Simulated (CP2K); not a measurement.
# InPt (R-3m) in CP2K: reference runs

Aim: a first look at InPt with PBEsol, on the cell as given and on a disturbed one, and energy against volume gives the equilibrium volume and stiffness.

All numbers are computed with CP2K 2026.2; they aren't measurements. Logs are shortened: lines on timing, memory, paths and dates and some standing lists are left out, and cuts for length are marked.

### 1 The crystal as given

It takes space group R-3m (No. 166, trigonal). The conventional cell has a = 3.165 Å, b = 3.165 Å, c = 12.986 Å, α = 90.00°, β = 90.00°, γ = 120.00°. Pt (site symmetry -3m) is surrounded by 6 In at 2.83 Å and 6 Pt at 3.16 Å. In (site symmetry -3m) has 6 Pt at 2.83 Å and 6 In at 3.16 Å as nearest neighbours.

The cell comes from a database or a generator and needn't be the stable form of this composition.

### 2 Single point, PBEsol

File inpt_scf.inp:

```
&GLOBAL
  PROJECT inpt_scf
  RUN_TYPE ENERGY_FORCE
  PRINT_LEVEL LOW
&END GLOBAL
&FORCE_EVAL
  METHOD QS
  STRESS_TENSOR ANALYTICAL
  &DFT
    BASIS_SET_FILE_NAME BASIS_MOLOPT_UZH
    POTENTIAL_FILE_NAME POTENTIAL_UZH
    &MGRID
      CUTOFF 450
      REL_CUTOFF 60
      NGRIDS 4
    &END MGRID
    &QS
      METHOD GPW
      EPS_DEFAULT 1.0E-10
    &END QS
    &KPOINTS
      SCHEME MONKHORST-PACK 10 10 10
      GAMMA_CENTERED T
      SYMMETRY T
      SYMMETRY_BACKEND SPGLIB
    &END KPOINTS
    &SCF
      SCF_GUESS ATOMIC
      EPS_SCF 1.0E-6
      MAX_SCF 100
      ADDED_MOS 13
      CHOLESKY OFF
      EPS_EIGVAL 1.0E-7
      &DIAGONALIZATION ON
        ALGORITHM STANDARD
      &END DIAGONALIZATION
      &MIXING ON
        METHOD BROYDEN_MIXING
        ALPHA 0.4
        BETA 1.5
        NBUFFER 8
      &END MIXING
      &SMEAR ON
        METHOD FERMI_DIRAC
        ELECTRONIC_TEMPERATURE 580.23
      &END SMEAR
    &END SCF
    &XC
      &XC_FUNCTIONAL
        &GGA_X_PBE_SOL
        &END GGA_X_PBE_SOL
        &GGA_C_PBE_SOL
        &END GGA_C_PBE_SOL
      &END XC_FUNCTIONAL
    &END XC
    &PRINT
      &KPOINTS ON
      &END KPOINTS
      &MULLIKEN ON
      &END MULLIKEN
      &MO ON
        ENERGIES T
        OCCUPATION_NUMBERS T
        &EACH
          QS_SCF 0
        &END EACH
        ADD_LAST NUMERIC
      &END MO
      &LOWDIN ON
      &END LOWDIN
      &HIRSHFELD ON
        SHAPE_FUNCTION DENSITY
      &END HIRSHFELD
      &E_DENSITY_CUBE ON
        STRIDE 1
      &END E_DENSITY_CUBE
      &V_HARTREE_CUBE ON
        STRIDE 1
      &END V_HARTREE_CUBE
      &ELF_CUBE ON
        STRIDE 1
      &END ELF_CUBE
    &END PRINT
  &END DFT
  &SUBSYS
    &CELL
      ABC 4.6985009246 4.6985009246 4.6985009246
      ALPHA_BETA_GAMMA 39.3637523701 39.3637523693 39.3637523706
      PERIODIC XYZ
    &END CELL
    &COORD
      SCALED
      Pt  0.0000000000 0.0000000000 0.0000000000
      In  0.5000000000 0.5000000000 0.5000000000
    &END COORD
    &KIND Pt
      BASIS_SET TZVP-MOLOPT-PBE-GTH-q18
      POTENTIAL GTH-PBE-q18
    &END KIND
    &KIND In
      BASIS_SET TZVP-MOLOPT-PBE-GTH-q13
      POTENTIAL GTH-PBE-q13
    &END KIND
    &PRINT
      &ATOMIC_COORDINATES ON
      &END ATOMIC_COORDINATES
      &CELL ON
      &END CELL
    &END PRINT
  &END SUBSYS
  &PRINT
    &FORCES ON
    &END FORCES
    &STRESS_TENSOR ON
    &END STRESS_TENSOR
  &END PRINT
&END FORCE_EVAL
```

Potentials or basis: POTENTIAL_UZH Pt GTH-PBE-q18, In GTH-PBE-q13; TZVP-MOLOPT-PBE-GTH basis.

Launch:

```sh
OMP_NUM_THREADS=1 cp2k.psmp -i inpt_scf.inp -o inpt_scf.out
```

inpt_scf.out:

```text

 CP2K| version string:                                       CP2K version 2026.2
 CP2K| Input file name                                              inpt_scf.inp

 GLOBAL| Force Environment number                                              1
 GLOBAL| Basis set file name                                    BASIS_MOLOPT_UZH
 GLOBAL| Potential file name                                       POTENTIAL_UZH
 GLOBAL| MM Potential file name                                     MM_POTENTIAL
 GLOBAL| Coordinate file name                                      __STD_INPUT__
 GLOBAL| Method name                                                        CP2K
 GLOBAL| Project name                                                   inpt_scf
 GLOBAL| Run type                                                   ENERGY_FORCE
 GLOBAL| FFT library                                                       FFTW3
[... 8 lines left out ...]
 GLOBAL| CPU model name                                                  UNKNOWN

 CELL| Volume [angstrom^3]:                                            37.548943
 CELL| Vector a [angstrom]:       4.699     0.000     0.000   |a| =     4.698501
 CELL| Vector b [angstrom]:       3.633     2.980     0.000   |b| =     4.698501
 CELL| Vector c [angstrom]:       3.633     1.299     2.682   |c| =     4.698501
 CELL| Angle (b,c), alpha [degree]:                                    39.363752
 CELL| Angle (a,c), beta  [degree]:                                    39.363752
 CELL| Angle (a,b), gamma [degree]:                                    39.363752
 CELL| Numerically orthorhombic:                                              NO
 CELL| Periodicity                                                           XYZ

 CELL_REF| Volume [angstrom^3]:                                        37.548943
 CELL_REF| Vector a [angstrom     4.699     0.000     0.000   |a| =     4.698501
 CELL_REF| Vector b [angstrom     3.633     2.980     0.000   |b| =     4.698501
 CELL_REF| Vector c [angstrom     3.633     1.299     2.682   |c| =     4.698501
 CELL_REF| Angle (b,c), alpha [degree]:                                39.363752
 CELL_REF| Angle (a,c), beta  [degree]:                                39.363752
 CELL_REF| Angle (a,b), gamma [degree]:                                39.363752
 CELL_REF| Numerically orthorhombic:                                          NO
 CELL_REF| Periodicity                                                       XYZ
[... 12 lines left out ...]
                             - Atoms:                                          2
                             - Shell sets:                                     2
                             - Shells:                                        21
                             - Primitive Cartesian functions:                 12
                             - Cartesian basis functions:                     81
                             - Spherical basis functions:                     69

  Maximum angular momentum of- Orbital basis functions:                        3
                             - Local part of the GTH pseudopotential:          2
                             - Non-local part of the GTH pseudopotential:      5

 MODULE QUICKSTEP: ATOMIC COORDINATES IN ANGSTROM

   Atom Kind Element         X             Y             Z       Z(eff)     Mass
      1    1 Pt   78      0.000000      0.000000      0.000000  18.0000 195.0840
      2    2 In   49      5.981826      2.139669      1.340894  13.0000 114.8180

 SCF PARAMETERS         Density guess:                                    ATOMIC
[... 9 lines left out ...]
                        --------------------------------------------------------
                        level_shift [a.u.]:                             0.000000
                        added MOs                                        13    0
                        --------------------------------------------------------
                        Mixing method:                            BROYDEN_MIXING
[... 11 lines left out ...]
 *******************************************************************************
 BRILLOUIN| K-point scheme                                        Monkhorst-Pack
 BRILLOUIN| K-Point grid                                            10   10   10
 BRILLOUIN| Gamma-centered k-point mesh                                     ON
 BRILLOUIN| K-point symmetry accuracy                               0.100000E-05
 BRILLOUIN| K-Point point group symmetrization                                ON
 BRILLOUIN| Symmetry backend                                             SPGLIB
 BRILLOUIN| Symmetry reduction method                                    SPGLIB
 BRILLOUIN| Wavefunction type                                            COMPLEX
 BRILLOUIN| List of Kpoints [2 Pi/Bohr]                                      116
 BRILLOUIN| Number           Weight            X              Y              Z
 BRILLOUIN|     1           0.00200       -0.40000       -0.40000       -0.40000
 BRILLOUIN|     2           0.00600       -0.40000       -0.40000       -0.30000
 BRILLOUIN|     3           0.00600       -0.40000       -0.40000       -0.20000
 BRILLOUIN|     4           0.00600       -0.40000       -0.40000       -0.10000
 BRILLOUIN|     5           0.00600       -0.40000       -0.40000        0.00000
 BRILLOUIN|     6           0.00600       -0.40000       -0.40000        0.10000
[... 32 lines left out ...]
 BRILLOUIN|    39           0.00600       -0.40000        0.00000        0.40000
 BRILLOUIN|    40           0.01200       -0.40000        0.00000        0.50000
 [... further k-points ...]
 *******************************************************************************

 Extrapolation method: initial_guess

 Number of electrons:                                                         31
 Number of occupied orbitals:                                                 16
 Number of molecular orbitals:                                                29

 Number of orbital functions:                                                 69
 Number of independent orbital functions:                                     69

 SCF WAVEFUNCTION OPTIMIZATION

  Step     Update method      Time    Convergence         Total energy    Change
  ------------------------------------------------------------------------------
     1 NoMix/Diag. 0.40E+00   11.9     0.87070957      -176.6726667053 -1.77E+02
     2 Broy./Diag. 0.40E+00   10.4     0.08525877      -177.7789421059 -1.11E+00
     3 Broy./Diag. 0.40E+00   10.4     0.06067065      -176.9228152676  8.56E-01
     4 Broy./Diag. 0.40E+00   10.4     0.03210254      -176.4027599150  5.20E-01
     5 Broy./Diag. 0.40E+00   10.4     0.00626812      -176.3232264948  7.95E-02
     6 Broy./Diag. 0.40E+00   10.4     0.00854401      -176.3341948244 -1.10E-02
     7 Broy./Diag. 0.40E+00   10.5     0.00066702      -176.3356369353 -1.44E-03
     8 Broy./Diag. 0.40E+00   10.4     0.00026962      -176.3342173121  1.42E-03
     9 Broy./Diag. 0.40E+00   10.5     0.00022091      -176.3346593304 -4.42E-04
    10 Broy./Diag. 0.40E+00   10.5     0.00002807      -176.3347930575 -1.34E-04
    11 Broy./Diag. 0.40E+00   10.5     0.00001833      -176.3347924788  5.79E-07
    12 Broy./Diag. 0.40E+00   10.6     0.00000197      -176.3347902554  2.22E-06
    13 Broy./Diag. 0.40E+00   10.6     0.00000206      -176.3347927635 -2.51E-06
    14 Broy./Diag. 0.40E+00   10.5     0.00000014      -176.3347951335 -2.37E-06

  *** SCF run converged in    14 steps ***

  Electronic density on regular grids:        -30.9999999993        0.0000000007
  Core density on regular grids:               30.9999999976       -0.0000000024
  Total charge density on r-space grids:       -0.0000000017
  Total charge density g-space grids:          -0.0000000017

  Overlap energy of the core charge distribution:               0.00000000005408
  Self energy of the core charge distribution:               -272.67258960533877
  Core Hamiltonian energy:                                     68.64564412760545
  Hartree energy:                                              46.66098688296041
  Exchange-correlation energy:                                -18.96858490623550
  Electronic entropic energy:                                  -0.00025163259273
  Fermi energy:                                                 0.41405624922961

  Total energy:                                              -176.33479513347226
  Total energy (extrapolated to T->0):                       -176.33466931717589

 MO| EIGENVALUES AND OCCUPATION NUMBERS FOR K POINT 1
 MO|
 MO|  Index      Eigenvalue [a.u.]        Eigenvalue [eV]             Occupation
 MO|      1              -3.180683             -86.550781               2.000000
 MO|      2              -1.521920             -41.413556               2.000000
 MO|      3              -1.512782             -41.164881               2.000000
 MO|      4              -1.512782             -41.164881               2.000000
 MO|      5              -0.125474              -3.414308               2.000000
 MO|      6              -0.123842              -3.369906               2.000000
[... 21 lines left out ...]
 MO|     28               1.215946              33.087569               0.000000
 MO|     29               1.215952              33.087726               0.000000
 MO| Sum:                                                              32.000000
 MO| E(Fermi):            0.414056 a.u.         11.267044 eV
 MO| Band gap:            0.428325 a.u.         11.655322 eV
[... 429 lines left out ...]
 MO|      1              -3.180604             -86.548636               2.000000
 MO|      2              -1.521641             -41.405965               2.000000
 MO|      3              -1.514975             -41.224571               2.000000
 MO|      4              -1.513492             -41.184206               2.000000
 MO|      5              -0.129834              -3.532956               2.000000
 MO|      6              -0.123175              -3.351753               2.000000
[... 21 lines left out ...]
 MO|     28               1.302957              35.455269               0.000000
 MO|     29               1.305656              35.528705               0.000000
 MO| Sum:                                                              31.987817
 MO| E(Fermi):            0.414056 a.u.         11.267044 eV

 [... the levels of further k-points ...]

 The electron density is written in Cube    file format to the file:

 inpt_scf-ELECTRON_DENSITY-1_0.cube

 !-----------------------------------------------------------------------------!
                     Mulliken Population Analysis

 #  Atom  Element  Kind  Atomic population                           Net charge
       1     Pt       1         17.911122                              0.088878
       2     In       2         13.088878                             -0.088878
 # Total charge                             31.000000                 -0.000000

 !-----------------------------------------------------------------------------!

 !-----------------------------------------------------------------------------!
                           Hirshfeld Charges

  #Atom  Element  Kind  Ref Charge     Population                    Net charge
      1       Pt     1      18.000         18.035                        -0.035
      2       In     2      13.000         12.965                         0.035

  Total Charge                                                            0.000
 !-----------------------------------------------------------------------------!

 LOWDIN POPULATION ANALYSIS

 #  Atom  Element  Kind  Atomic population                           Net charge
       1     Pt       1         18.015537                             -0.015537
       2     In       2         12.984463                              0.015537
 # Total charge                             31.000000                 -0.000000

               ----- ELF is computed on the real space grid -----

 ELF is written in Cube    file format to the file:

 inpt_scf-ELF_S1-1_0.cube

 ENERGY| Total FORCE_EVAL ( QS ) energy [hartree]           -176.334794735072620

 FORCES| Atomic forces [hartree/bohr]
 FORCES|   Atom     x               y               z               |f|
 FORCES|      1 -1.33653927E-12 -9.87710332E-13 -1.70752166E-13   1.67064814E-12
 FORCES|      2 -1.67819590E-13  3.58486971E-14 -1.19061660E-14   1.72018315E-13
 FORCES| Sum    -1.50435886E-12 -9.51861634E-13 -1.82658332E-13
 FORCES| Total atomic force                                       1.78955308E-12

 STRESS| Analytical stress tensor [bar]
 STRESS|                        x                   y                   z
 STRESS|      x       -5.35100498482E+04   2.37942230609E+03   1.49119729561E+03
 STRESS|      y        2.37942230609E+03  -5.93110395052E+04   5.33357289140E+02
 STRESS|      z        1.49119729561E+03   5.33357289140E+02  -5.98278226759E+04
 STRESS| 1/3 Trace                                            -5.75496373431E+04
 STRESS| Determinant                                          -1.89388136067E+14

 STRESS| Eigenvectors and eigenvalues of the analytical stress tensor [bar]
 STRESS|                        1                   2                   3
 STRESS| Eigenvalues  -6.01621647961E+04  -6.01620828009E+04  -5.23246644322E+04
 STRESS|      x          -0.388583690171     -0.015749902723      0.921278815721
 STRESS|      y           0.801509362020     -0.498987799638      0.329535913684
 STRESS|      z           0.454516730526      0.866465877214      0.206522215017
```

It took 3.1 min on 1 thread of Arm Neoverse V2, shared host; peak memory 0.51 GiB.

What came out:

- Free energy: -4798.3138 eV
- Pressure: -5.8 GPa
- Band gap on the k mesh: none (metal or under the smearing width)
- Mulliken charges: Pt +0.09; In -0.09 e
- Hirshfeld charges: Pt -0.04; In +0.04 e

Caveat: Mulliken charges move with the basis; the potentials were made for another functional, which shifts forces and pressure; the basis of atomic orbitals isn't converged, which shifts pressures, moduli and gaps.

### 3 Single point, PBEsol, 18.77 Å³/atom

File inpt_eos.inp:

```
&GLOBAL
  PROJECT inpt_eos
  RUN_TYPE ENERGY_FORCE
  PRINT_LEVEL LOW
&END GLOBAL
&FORCE_EVAL
  METHOD QS
  STRESS_TENSOR ANALYTICAL
  &DFT
    BASIS_SET_FILE_NAME BASIS_MOLOPT_UZH
    POTENTIAL_FILE_NAME POTENTIAL_UZH
    &MGRID
      CUTOFF 450
      REL_CUTOFF 60
      NGRIDS 4
    &END MGRID
    &QS
      METHOD GPW
      EPS_DEFAULT 1.0E-10
    &END QS
    &KPOINTS
      SCHEME MONKHORST-PACK 10 10 10
      GAMMA_CENTERED T
      SYMMETRY T
      SYMMETRY_BACKEND SPGLIB
    &END KPOINTS
    &SCF
      SCF_GUESS ATOMIC
      EPS_SCF 1.0E-6
      MAX_SCF 100
      ADDED_MOS 13
      CHOLESKY OFF
      EPS_EIGVAL 1.0E-7
      &DIAGONALIZATION ON
        ALGORITHM STANDARD
      &END DIAGONALIZATION
      &MIXING ON
        METHOD BROYDEN_MIXING
        ALPHA 0.4
        BETA 1.5
        NBUFFER 8
      &END MIXING
      &SMEAR ON
        METHOD FERMI_DIRAC
        ELECTRONIC_TEMPERATURE [K] 580.226
      &END SMEAR
    &END SCF
    &XC
      &XC_FUNCTIONAL
        &GGA_X_PBE_SOL
        &END GGA_X_PBE_SOL
        &GGA_C_PBE_SOL
        &END GGA_C_PBE_SOL
      &END XC_FUNCTIONAL
    &END XC
    &PRINT
      &KPOINTS ON
      &END KPOINTS
      &MULLIKEN ON
      &END MULLIKEN
      &MO ON
        ENERGIES T
        OCCUPATION_NUMBERS T
        &EACH
          QS_SCF 0
        &END EACH
        ADD_LAST NUMERIC
      &END MO
    &END PRINT
  &END DFT
  &SUBSYS
    &CELL
      ABC 4.6985009246 4.6985009246 4.6985009246
      ALPHA_BETA_GAMMA 39.3637523701 39.3637523693 39.3637523706
      PERIODIC XYZ
    &END CELL
    &COORD
      SCALED
      Pt  0.0000000000 0.0000000000 0.0000000000
      In  0.5000000000 0.5000000000 0.5000000000
    &END COORD
    &KIND Pt
      BASIS_SET TZVP-MOLOPT-PBE-GTH-q18
      POTENTIAL GTH-PBE-q18
    &END KIND
    &KIND In
      BASIS_SET TZVP-MOLOPT-PBE-GTH-q13
      POTENTIAL GTH-PBE-q13
    &END KIND
    &PRINT
      &ATOMIC_COORDINATES ON
      &END ATOMIC_COORDINATES
      &CELL ON
      &END CELL
    &END PRINT
  &END SUBSYS
  &PRINT
    &FORCES ON
    &END FORCES
    &STRESS_TENSOR ON
    &END STRESS_TENSOR
  &END PRINT
&END FORCE_EVAL
```

Potentials or basis: POTENTIAL_UZH Pt GTH-PBE-q18, In GTH-PBE-q13; TZVP-MOLOPT-PBE-GTH basis.

Launch:

```sh
OMP_NUM_THREADS=1 cp2k.psmp -i inpt_eos.inp -o inpt_eos.out
```

It took 3 min on 1 thread of Arm Neoverse V2, shared host; peak memory 0.49 GiB.

It converged, with:

| Quantity | Value |
| --- | --- |
| Free energy | -4798.3138 eV |
| Pressure | -5.8 GPa |
| Band gap on the k mesh | none (metal or under the smearing width) |
| Mulliken charges | Pt +0.09; In -0.09 e |

Caveat: Mulliken charges move with the basis; the potentials were made for another functional, which shifts forces and pressure; the basis of atomic orbitals isn't converged, which shifts pressures, moduli and gaps.

### 4 Single point, PBEsol, 18.40 Å³/atom (volume scaled by 0.98)

Changes to inpt_eos.inp since step 3:

```diff
@@ -11,2 +11,3 @@
     POTENTIAL_FILE_NAME POTENTIAL_UZH
+    WFN_RESTART_FILE_NAME previous-RESTART.kp
     &MGRID
@@ -27,3 +28,3 @@
     &SCF
-      SCF_GUESS ATOMIC
+      SCF_GUESS RESTART
       EPS_SCF 1.0E-6
@@ -72,4 +73,4 @@
     &CELL
-      ABC 4.6985009246 4.6985009246 4.6985009246
-      ALPHA_BETA_GAMMA 39.3637523701 39.3637523693 39.3637523706
+      ABC 4.6669664112 4.6669664112 4.6669664113
+      ALPHA_BETA_GAMMA 39.3637523701 39.3637523692 39.3637523706
       PERIODIC XYZ
```

Launch:

```sh
OMP_NUM_THREADS=1 cp2k.psmp -i inpt_eos.inp -o inpt_eos.out
```

Run time: 2.4 min. Hardware: 1 thread of Arm Neoverse V2, shared host; peak memory 0.5 GiB.

The run converged. Its results:

- Free energy: -4798.3347 eV
- Pressure: -3.1 GPa
- Band gap on the k mesh: none (metal or under the smearing width)
- Mulliken charges: Pt +0.08; In -0.08 e

Caveat: Mulliken charges move with the basis; the potentials were made for another functional, which shifts forces and pressure; the basis of atomic orbitals isn't converged, which shifts pressures, moduli and gaps.

[end of part 1 of 3]
